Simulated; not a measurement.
# LaCo5 (P6/mmm): from the listed cell to zero pressure, part 4 of 4

Where does the pressure of LaCo5 (P6/mmm) vanish?

DFT r²SCAN, scalar-relativistic, plane waves, PAW.

## (5) Volume adjusted, run 4

File input.yaml:

```yaml
crystal:
  lattice:
    - [5.1447758247, 0.0, 0.0]
    - [-2.5723879124, 4.4555065609, 0.0]
    - [0.0, 0.0, 3.8403001966]
  atoms:
    - { symbol: La, position: [0.0, 0.0, 0.0] }
    - { symbol: Co, position: [0.3333333333, 0.6666666667, 0.0], spin: 2.05 }
    - { symbol: Co, position: [0.6666666667, 0.3333333333, 0.0], spin: 2.05 }
    - { symbol: Co, position: [0.5, 0.0, 0.5], spin: 2.02 }
    - { symbol: Co, position: [0.5, 0.5, 0.5], spin: 2.02 }
    - { symbol: Co, position: [0.0, 0.5, 0.5], spin: 2.02 }
basis:
  ecutwfc: 500
  ecutrho_ratio: 4
kpoints:
  mp_grid: { grid: [10, 10, 10] }
hamiltonian:
  xc: r2scan
scf:
  occupations: { method: gaussian, width: 0.05 }
output:
  forces: true
  stress: true
  eigenvalues: true
  populations: true
magnetization:
  spin_polarized: true
relax:
  f_tol: 0.01
  max_steps: 40
  cell: { stress_tol: 0.1, fix: [volume] }
```

Run with:

```bash
dft run input.yaml --threads 4 --pin off --max-ram 10240MiB --backend cpu --events-out ev --progress --plain --runs-dir out
```

The log of the run:

```text
Warning: RAYON_NUM_THREADS=4 ignored (pool sized by the plan → 4); use --threads N
La: projections on atomic orbitals take those of the free atom [Kr 4d10] 4f0 5s2 5p6 5d1 6s2, of charge +0.00 (hamiltonian.pseudopotentials.projection_atoms); the dataset's partial waves leave at most 1.9e-5 of an orbital's norm unspanned inside its sphere
Engine: dft, x86_64-unknown-linux-gnu
Pseudopotentials: kind: paw
Pseudopotential: La, paw, valence charge 11, recommended cutoff 500 eV (meta_gga), La.paw
Pseudopotential: Co, paw, valence charge 17, recommended cutoff 500 eV (meta_gga), Co.paw
Functional definition: r2SCAN
  parameter k0 = 0.174
  parameter k1 = 0.065
  parameter a1 = 4.9479
  exchange = r2scan_x(k0 = k0, k1 = k1, a1 = a1)
  correlation = r2scan_c
Crystal: 6 atoms, lattice volume = 88.030 Å³
Basis set: ecut = 500 eV, 2235 PW (Γ), exchange–correlation on 160×160×120 points (64 copies of the dense FFT grid, shifted against one another)
Bands: 64, of which v1, the nominal top of the filled ones, is band 48 counted from 1 (47 counted from 0)
Symmetry: 24 space group operations
Space group: P6/mmm (ITA 191), of the structure as read, at distance tolerance 4.4e-5 Å
Magnetic group: BNS 191.233 (UNI 1463), of the structure as read, at distance tolerance 4.4e-5 Å
k-points: 84 of 1000
Non-local potential: La, projectors of the file, l = 0: 3, l = 1: 2, l = 2: 2, l = 3: 3
Non-local potential: Co, projectors of the file, l = 0: 3, l = 1: 2, l = 2: 3, l = 3: 1
PAW form: soft (Blöchl's): semilocal exchange-correlation on the pseudo side does not see the compensation charge
PAW frozen core: La, regenerated for the run's functional (the file was generated under x = pbe(κ = 0.804, μ = 0.2195149727645171), c = pbe(β = 0.06672455060314922))
PAW frozen core: Co, regenerated for the run's functional (the file was generated under x = pbe(κ = 0.804, μ = 0.2195149727645171), c = pbe(β = 0.06672455060314922))
PAW one-centre angular grid: La, 974 points (default); XC on 160 Gauss nodes
PAW one-centre angular grid: Co, 590 points (default); XC on 160 Gauss nodes
Initial density: superposition of atomic densities (chi_scale 0.1, normalization cell, long waves kept (reshape's long-wave potential 0.00 eV rms))
Starting moments: Σ|m| = 10.16 μB on 5 of 6 sites
Initial wavefunctions: pseudopotential atomic-orbital guess
Functional: x = r2scan, c = r2scan; τ floored in thin density (d = 2e-4 eV/Å³)
SCF iter   1: F=—  HF=-31923.369712 eV  |F-HF|=—  |Δ(HF+E_count)|=         —  Δρ=1.12e-1 (↑4.98e-2 ↓1.12e-1)  dr2=1.63e1  dr2_τ=7.65e-2  dr2_m=8.57e-1  M=9.557 μB ∫|m|=10.761 μB  β_m=1.00  ethr=3.10e-3  ⟨swp⟩=4.9  Hψ=32979  notcnv=0  defer=3
Mixer restart at iter 1: flushing history
preconditioner: auto → Kerker (q_TF=auto, 2.768 Å⁻¹)  [metal: Δε(μ)=0.001 eV  Ē_g=6.522 eV  σ=0.050 eV  W_gap=0.01  n_scr=26 (ndim 8)  ℏωp=29.1 eV  f_vac=0.000  D(μ)=7.80/eV (n_scr^D=82)]
spin=Collinear: Kerker preconditioning applied to the charge; magnetization (m = ρ↑ − ρ↓) channel mixes plain (no charge-response kernel on spin).
SCF iter   2: F=—  HF=-31918.569600 eV  |F-HF|=—  |Δ(HF+E_count)|=    4.80e0  Δρ=2.11e-2 (↑1.13e-2 ↓2.11e-2)  dr2=6.38e-1  dr2_τ=8.70e-2  dr2_m=6.52e-2  M=9.134 μB ∫|m|=11.109 μB  β_m=1.00  ethr=3.10e-3  ⟨swp⟩=3.1  Hψ=22653  notcnv=0  defer=1080  κ⁻¹=1.0e0(r=1)
SCF iter   3: F=—  HF=-31919.672269 eV  |F-HF|=—  |Δ(HF+E_count)|=    1.10e0  Δρ=1.20e-2 (↑9.03e-3 ↓1.20e-2)  dr2=1.31e-1  dr2_τ=4.86e-3  dr2_m=7.45e-3  M=8.762 μB ∫|m|=11.161 μB  β_m=1.00  ethr=6.64e-4  ⟨swp⟩=2.5  Hψ=16817  notcnv=0  defer=1125  κ⁻¹=1.5e-2(r=2)
SCF iter   4: F=—  HF=-31920.561826 eV  |F-HF|=—  |Δ(HF+E_count)|=         —  Δρ=3.00e-2 (↑1.07e-2 ↓3.00e-2)  dr2=5.52e-1  dr2_τ=3.96e-3  dr2_m=2.55e-1  M=9.530 μB ∫|m|=11.836 μB  β_m=1.00  ethr=1.37e-4  ⟨swp⟩=2.5  Hψ=16726  notcnv=0  defer=1123
Mixer restart at iter 4: flushing history
SCF iter   5: F=—  HF=-31921.801940 eV  |F-HF|=—  |Δ(HF+E_count)|=    1.24e0  Δρ=7.26e-2 (↑2.12e-2 ↓7.26e-2)  dr2=5.18e0  dr2_τ=2.31e-2  dr2_m=6.18e-1  M=8.165 μB ∫|m|=10.686 μB  β_m=1.00  ethr=5.21e-5  ⟨swp⟩=3.4  Hψ=25096  notcnv=0  defer=1116
SCF iter   6: F=—  HF=-31921.944201 eV  |F-HF|=—  |Δ(HF+E_count)|=   1.42e-1  Δρ=1.73e-2 (↑1.44e-2 ↓1.73e-2)  dr2=1.07e0  dr2_τ=3.18e-2  dr2_m=2.98e-3  M=8.127 μB ∫|m|=10.673 μB  β_m=1.00  ethr=5.21e-5  ⟨swp⟩=3.0  Hψ=26625  notcnv=0  defer=1208  κ⁻¹=1.0e0(r=1)
SCF iter   7: F=—  HF=-31922.156000 eV  |F-HF|=—  |Δ(HF+E_count)|=   2.12e-1  Δρ=8.13e-3 (↑6.17e-3 ↓8.13e-3)  dr2=3.98e-1  dr2_τ=7.32e-4  dr2_m=1.74e-3  M=8.056 μB ∫|m|=10.627 μB  β_m=1.00  ethr=5.21e-5  ⟨swp⟩=2.9  Hψ=21625  notcnv=0  defer=1217  κ⁻¹=3.8e-2(r=2)
SCF iter   8: F=—  HF=-31922.158361 eV  |F-HF|=—  |Δ(HF+E_count)|=   2.36e-3  Δρ=4.58e-3 (↑4.35e-3 ↓4.58e-3)  dr2=1.58e-1  dr2_τ=1.21e-3  dr2_m=1.55e-3  M=7.942 μB ∫|m|=10.544 μB  β_m=1.00  ethr=5.21e-5  ⟨swp⟩=2.2  Hψ=17099  notcnv=0  defer=1231  κ⁻¹=4.2e-3(r=3)
[... 16 lines left out ...]
SCF 1 converged in 24 iterations: F = -31922.132966 eV  dr2 = 3.52e-8
relax step   1: F+E_penalty+E_count = -31922.13296627 eV  Δ(F+E_penalty+E_count) = +0.000e0 eV  max|allowed force component| = 6.014e-17 eV/Å  Δτ_max = 0.0000 Å  P = -0.033 GPa  Ω = 88.030 Å³  fix = [volume]  reactions: volume -0.033 GPa  (24 SCF iters, dr2 threshold 1.00e-7 eV, accepted)
Initial density: handed on by an earlier stage of this run
Starting moments: Σ|m| = 10.16 μB on 5 of 6 sites; this step starts from the density that it was given
Initial wavefunctions: pseudopotential atomic-orbital guess (no wavefunctions were taken with the density)
[... 2 lines left out ...]
preconditioner: auto → none  [metal: Δε(μ)=0.003 eV  Ē_g=6.760 eV  σ=0.050 eV  W_gap=0.03  n_scr=8 (ndim 8)  ℏωp=29.1 eV  f_vac=0.000  D(μ)=8.54/eV (n_scr^D=118)]
[... 4 lines left out ...]
SCF iter   6: F=—  HF=-31922.132966 eV  |F-HF|=—  |Δ(HF+E_count)|=   1.87e-9  Δρ=2.64e-6 (↑1.09e-6 ↓2.64e-6)  dr2=7.09e-9  dr2_τ=3.96e-11  dr2_m=7.53e-10  M=7.960 μB ∫|m|=10.615 μB  β_m=1.00  ethr=9.73e-12  ⟨swp⟩=1.0  Hψ=10752  notcnv=0  κ⁻¹=7.1e-6(r=5)
SCF iter   7: F=—  HF=-31922.132966 eV  |F-HF|=—  |Δ(HF+E_count)|=   4.91e-9  Δρ=7.70e-7 (↑5.28e-7 ↓7.70e-7)  dr2=5.64e-10  dr2_τ=7.77e-12  dr2_m=2.85e-11  M=7.960 μB ∫|m|=10.615 μB  β_m=1.00  ethr=7.38e-12  ⟨swp⟩=1.0  Hψ=10759  notcnv=0  κ⁻¹=2.4e-6(r=6)
SCF iter   8: F=—  HF=-31922.132966 eV  |F-HF|=—  |Δ(HF+E_count)|=   2.18e-9  Δρ=9.10e-7 (↑5.01e-7 ↓9.10e-7)  dr2=7.47e-10  dr2_τ=8.73e-12  dr2_m=6.47e-11  M=7.960 μB ∫|m|=10.615 μB  β_m=1.00  ethr=1.00e-12  ⟨swp⟩=1.9  Hψ=12153  notcnv=0  κ⁻¹=1.1e-6(r=7)
SCF iter   9: F=—  HF=-31922.132966 eV  |F-HF|=—  |Δ(HF+E_count)|=   3.51e-9  Δρ=3.12e-7 (↑2.75e-7 ↓3.12e-7)  dr2=9.00e-11  dr2_τ=2.70e-12  dr2_m=2.13e-12  M=7.960 μB ∫|m|=10.615 μB  β_m=1.00  ethr=1.00e-12  ⟨swp⟩=1.3  Hψ=10910  notcnv=0  κ⁻¹=3.2e-7(r=8)
SCF iter  10: F=—  HF=-31922.132966 eV  |F-HF|=—  |Δ(HF+E_count)|=   5.21e-9  Δρ=2.00e-7 (↑1.85e-7 ↓2.00e-7)  dr2=3.81e-11  dr2_τ=5.91e-13  dr2_m=9.68e-12  M=7.960 μB ∫|m|=10.615 μB  β_m=1.00  ethr=1.00e-12  ⟨swp⟩=2.0  Hψ=14883  notcnv=0  κ⁻¹=1.4e-6(r=8)
SCF iter  11: F=—  HF=-31922.132966 eV  |F-HF|=—  |Δ(HF+E_count)|=   1.08e-9  Δρ=1.38e-7 (↑9.66e-8 ↓1.38e-7)  dr2=1.19e-11  dr2_τ=2.78e-13  dr2_m=7.01e-12  M=7.960 μB ∫|m|=10.615 μB  β_m=1.00  ethr=1.00e-12  ⟨swp⟩=2.0  Hψ=14198  notcnv=0  κ⁻¹=6.9e-6(r=8)
SCF iter  12: F=—  HF=-31922.132966 eV  |F-HF|=—  |Δ(HF+E_count)|=  2.18e-10  Δρ=6.10e-8 (↑3.18e-8 ↓6.10e-8)  dr2=2.55e-12  dr2_τ=3.42e-14  dr2_m=5.37e-13  M=7.960 μB ∫|m|=10.615 μB  β_m=1.00  ethr=1.00e-12  ⟨swp⟩=1.6  Hψ=12075  notcnv=0  κ⁻¹=7.7e-6(r=8)
SCF iter  13: F=—  HF=-31922.132966 eV  |F-HF|=—  |Δ(HF+E_count)|=  3.64e-11  Δρ=4.33e-8 (↑2.59e-8 ↓4.33e-8)  dr2=1.11e-12  dr2_τ=1.56e-14  dr2_m=2.08e-13  M=7.960 μB ∫|m|=10.615 μB  β_m=1.00  ethr=1.00e-12  ⟨swp⟩=1.0  Hψ=10752  notcnv=0  κ⁻¹=1.8e-5(r=8)
SCF iter  14: F=—  HF=-31922.132966 eV  |F-HF|=—  |Δ(HF+E_count)|=  3.64e-12  Δρ=2.84e-8 (↑1.32e-8 ↓2.84e-8)  dr2=5.55e-13  dr2_τ=6.91e-15  dr2_m=1.23e-13  M=7.960 μB ∫|m|=10.615 μB  β_m=1.00  ethr=1.00e-12  ⟨swp⟩=1.0  Hψ=10752  notcnv=0  κ⁻¹=6.1e-6(r=8)
SCF iter  15: F=-31922.132966 eV  HF=-31922.132966 eV  |F-HF|=1.89e-10  |Δ(HF+E_count)|=  1.82e-11  Δρ=4.67e-7 (↑3.67e-8 ↓4.67e-7)  dr2=2.04e-10  dr2_τ=9.35e-13  dr2_m=3.82e-11  M=7.960 μB ∫|m|=10.615 μB  ethr=1.00e-12  ⟨swp⟩=1.8  Hψ=24959  notcnv=0
SCF 2 converged in 15 iterations: F = -31922.132966 eV  dr2 = 2.04e-10
relax step   2: F+E_penalty+E_count = -31922.13296630 eV  Δ(F+E_penalty+E_count) = -2.179e-8 eV  max|allowed force component| = 6.476e-17 eV/Å  Δτ_max = 0.0000 Å  P = -0.033 GPa  Ω = 88.030 Å³  fix = [volume]  reactions: volume -0.033 GPa  stress off target by 4.16e-2 GPa on what of the cell is left free  SCF on the basis re-selected at this cell (its energy is not comparable with the rows above)  (15 SCF iters)
basis re-selected at this cell: Δ(F+E_penalty+E_count) = -2.179e-8 eV, ΔP = -0.000 GPa vs the last step (what re-selecting the basis moved, of the pressure what is left beyond the Pulay correction that the steps carried, after the strain that the cell walked since its last selection, with what the two solves' SCF thresholds leave and, on support functions, any second-order correction that the steps lacked; it is no measure of the basis error at this ecutwfc). This SCF's stress stands 4.16e-2 GPa from its target on what of the cell is left free (relax.cell.stress_tol is 1.00e-1 GPa) and its largest allowed force component is 6.48e-17 eV/Å (relax.f_tol is 1.00e-2 eV/Å): within both
SCF converged after 15 iterations
Stability not checked: this state was not tested for a lower state beside it, because the mixer in use, unlike msr1, does not test its closes by its own steps (another_mixer; see scf.mixing.algorithm and scf.lower_state_search)
Magnetization: 7.9598 μB (51.9799 up, 44.0201 down)
Absolute magnetization: 10.6190 μB (∫|ρ↑−ρ↓|, with the PAW one-centre terms)
Spin contamination: 0.6653 ħ² per cell (⟨S²⟩ above its minimum at these occupations)
Per-site moments (μB) at R_I (Å): [(-0.2583554476322317, 1.2252643042566067), (1.8625270206676652, 1.0013392191880388), (1.8625270206676654, 1.001339219188039), (1.8396224241661399, 1.0013392191880388), (1.8396224241661419, 1.0013392191880393), (1.8396224241661412, 1.001339219188039)]
Free energy (F): -31922.132966 eV
Harris-Foulkes:  -31922.132966 eV  (|F-HF|=1.89e-10)
Internal energy: -31922.122289 eV  (E = F + TS)
E sigma→0 (E₀):  -31922.127628 eV
Entropy (-TS):   -0.010677 eV (-1.780 meV/atom)
Fermi energy:    16.295278 eV
--- Per-component energies (eV) ---
  E_band       = -1554.271019
  E_kinetic    = 2464.974131
  E_local      = -18080.641219  (includes V_loc(G=0)·N_el)
  E_nonlocal   = 2376.605943
  E_hartree    = 7758.646657
  E_xc         = -919.607924
  E_vxc        = -1308.979101  (∫ρ·V_xc dr)
  E_paw        = -13059.663417  (= ΣΔE_a)
  E_vpaw       = -2605.337512  (= ΣTr[D̂ρ^β])
  E_aug_tail   = 0.000172  (compensation charges beyond the density's cutoff)
  E_vtau       = 81.812985  (kinetic-family band-sum trace: ∫τ·v_τ [+ j·A + Jᵃ·Aᵃ] dr)
  E_ewald      = -12461.029114
  E_core_change = -1.407519  (= ΣΔE_core)
  E_smearing   = -0.010677  (= −TS)
  E_closure    = 0.000000  (closes the sum)
  Σ components = -31922.132966   (vs F -31922.132966, Δ=0.00e0)
--- Forces (eV/Å), atoms counted from 1 ---
  atom   1  La     0.00000000     0.00000000     0.00000000
  atom   2  Co     0.00000000     0.00000000     0.00000000
  atom   3  Co    -0.00000000    -0.00000000    -0.00000000
  atom   4  Co     0.00000000     0.00000000     0.00000000
  atom   5  Co     0.00000000     0.00000000     0.00000000
  atom   6  Co    -0.00000000     0.00000000     0.00000000
  max |Σ_I F_I| component: 9.25e-18 eV/Å
--- Stress (GPa, compression-positive) ---
       -0.012227       0.000000      -0.000000
       -0.000000      -0.012227      -0.000000
       -0.000000       0.000000      -0.074631
  P = ⅓ Tr σ = -0.0330 GPa (-0.330 kbar)
--- Band table (eV; the first three rows and the last of 168) ---
  k-point 0 ↑: bands = ["-84.1876", "-84.1761", "-84.0911", "-84.0842", "-84.0842", "-46.3256", "-46.2580", "-46.0381", "-45.9590", "-45.9590", "-45.9483", "-45.9483", "-45.9092", "-45.8546", "-45.8546", "-45.8060", "-45.8060", "-45.7701", "-45.7701", "-45.7264", "-16.7122", "-0.1931", "-0.1931", "0.1432", "8.2901", "10.6009", "11.5294", "11.5294", "11.6868", "11.6868", "11.9767", "11.9767", "12.0381", "12.1243", "12.1451", "12.7589", "12.7589", "13.2149", "13.2149", "13.3221", "13.3221", "13.3960", "13.4297", "13.6718", "13.6718", "14.1680", "14.1680", "14.7035", "15.0447", "15.0447", "15.8082", "16.6527", "16.6527", "17.7640", "18.0891", "18.3834", "18.3834", "19.6247", "19.6402", "19.6402", "20.0606", "20.1366", "20.1366", "20.3834"]
  k-point 1 ↑: bands = ["-84.1868", "-84.1761", "-84.0919", "-84.0842", "-84.0842", "-46.3204", "-46.2659", "-46.0301", "-45.9671", "-45.9671", "-45.9458", "-45.9458", "-45.9147", "-45.8465", "-45.8465", "-45.8085", "-45.8085", "-45.7701", "-45.7701", "-45.7263", "-16.7069", "-0.1867", "-0.1867", "0.0701", "8.4185", "10.6469", "11.5763", "11.5763", "11.6563", "11.6563", "11.6662", "11.9836", "11.9836", "12.2240", "12.5479", "12.8481", "12.8481", "13.0672", "13.0672", "13.3770", "13.3888", "13.4936", "13.4936", "13.6687", "13.6687", "14.1785", "14.1785", "14.7036", "14.9243", "14.9243", "15.8484", "16.6143", "16.6143", "17.2291", "18.1167", "18.1167", "18.3154", "19.6262", "19.6262", "19.6337", "19.9310", "19.9310", "20.0281", "20.3848"]
  k-point 2 ↑: bands = ["-84.1846", "-84.1761", "-84.0941", "-84.0841", "-84.0841", "-46.3060", "-46.2845", "-46.0113", "-45.9844", "-45.9844", "-45.9389", "-45.9389", "-45.9298", "-45.8292", "-45.8292", "-45.8154", "-45.8154", "-45.7701", "-45.7701", "-45.7263", "-16.6929", "-0.1699", "-0.1699", "-0.1148", "8.7867", "10.7762", "11.3305", "11.5549", "11.5549", "11.7135", "11.7135", "12.0728", "12.0728", "12.4164", "12.9153", "12.9153", "13.0189", "13.0189", "13.0201", "13.2300", "13.3700", "13.6618", "13.6618", "13.7086", "13.7086", "14.2360", "14.2360", "14.6012", "14.6012", "14.7038", "15.9737", "16.1021", "16.4951", "16.4951", "17.5497", "17.5497", "18.7461", "19.5845", "19.5845", "19.6571", "19.7975", "19.7975", "19.9202", "20.5528"]
  k-point 83 ↓: bands = ["-81.2379", "-81.2376", "-81.1500", "-81.1476", "-81.1393", "-43.1909", "-43.1710", "-43.1671", "-43.1370", "-43.1263", "-43.0625", "-42.9959", "-42.9752", "-42.9677", "-42.9674", "-42.9569", "-42.9379", "-42.9272", "-42.9267", "-42.9252", "-16.8405", "-0.7555", "-0.4558", "-0.4329", "11.0564", "11.4220", "12.0296", "12.1757", "13.1002", "13.6467", "13.9536", "14.0786", "14.0972", "14.1988", "14.2703", "14.3959", "14.4805", "14.6369", "15.1974", "15.2820", "15.3207", "15.4761", "15.5654", "15.8456", "16.1779", "16.1793", "16.6721", "16.7207", "16.8264", "17.0100", "17.1075", "17.6572", "17.8865", "17.9369", "18.9041", "19.0755", "19.2908", "19.3186", "19.6152", "19.6711", "19.6857", "19.8920", "20.5532", "20.6198"]
--- Relaxed structure (1 steps of the walk, 1 accepted, 1 SCFs on fresh bases) ---
  F+E_penalty+E_count = -31922.13296630 eV   max|allowed force component| = 6.476e-17 eV/Å   (the final SCF, on the basis selected at the relaxed cell)
  cell:  # Å, volume = 88.0296 Å³
    - [5.1447758246617585, 2.886740072170869e-11, 0.0]
    - [-2.5723879123558793, 4.455506560918685, 0.0]
    - [0.0, 0.0, 3.8403001966]
  atoms:
    - { symbol: La, position: [0.0, 0.0, 0.0] }
    - { symbol: Co, position: [0.33333333333333337, 0.666666666666667, 0.0] }
    - { symbol: Co, position: [0.6666666666666667, 0.33333333333333337, 0.0] }
    - { symbol: Co, position: [0.5, 0.0, 0.5000000000000001] }
    - { symbol: Co, position: [0.5, 0.5000000000000002, 0.5000000000000001] }
    - { symbol: Co, position: [0.0, 0.5000000000000001, 0.5000000000000001] }
--- Löwdin populations: 6 sites ---
  site symbol       q [e]    m [muB]
     0     La     11.5583    -0.7149
     1     Co     16.6650     1.8460
     2     Co     16.6650     1.8460
     3     Co     16.6785     1.8199
     4     Co     16.6785     1.8199
     5     Co     16.6785     1.8199
  spilling = 0.011212 (of n_electrons = 96.000000)
```

It took 2 min on 4 threads of Intel Xeon Platinum 8175M at 2.50GHz (Skylake/Cascade Lake), shared host; peak memory 1.4 GiB.

Step by step:

| step | energy from step 1 (meV/atom) | largest force component (eV/Å) | pressure (GPa) | volume (Å³/atom) |
| --- | --- | --- | --- | --- |
| 1 | 0.0 | 0.000 | -0.03 | 14.672 |
| 2 | 0.0 | 0.000 | -0.03 | 14.672 |

Step 1 is the start. Step 2 repeats the geometry before it on a plane-wave basis chosen anew for the final cell, which leaves the energy as it was.

In short: volume 14.672 Å³/atom, pressure -0.03 GPa, metallic, moments in the atoms' spheres La -0.26; Co 1.86, 1.84 μB.

## (6) The runs together

| run | functional | volume (Å³/atom) | pressure (GPa) | energy from the first of its functional (meV/atom) | k mesh |
| --- | --- | --- | --- | --- | --- |
| 1 | PBE | 14.561 | 0.00 | 0.0 | 4×4×6 |
| 2 | r2SCAN | 14.561 | 0.86 | 0.0 | 10×10×10 |
| 3 | r2SCAN | 14.644 | 0.21 | -0.3 | 10×10×10 |
| 4 | r2SCAN | 14.672 | -0.03 | -0.3 | 10×10×10 |

The functional changes along the chain: a cheaper one finds the volume first.

## (7) Summary of results

The summary covers parts 1 to 4. Changes of volume or cell count from the first structure of part 1.

| quantity | value |
| --- | --- |
| volume | 14.672 Å³/atom |
| pressure | -0.03 GPa |
| conventional cell | a = 5.145 Å, b = 5.145 Å, c = 3.840 Å, α = 90.00°, β = 90.00°, γ = 120.00° |
| gap on the mesh | none (metal) |
| moments in the spheres | La -0.26; Co 1.86, 1.84 μB |

**Reading.** The volume went from 14.96 to 14.67 Å³/atom (-1.9 %), where 0.03 GPa is left. Only the order of the starting moments is followed; others weren't tried in this session.
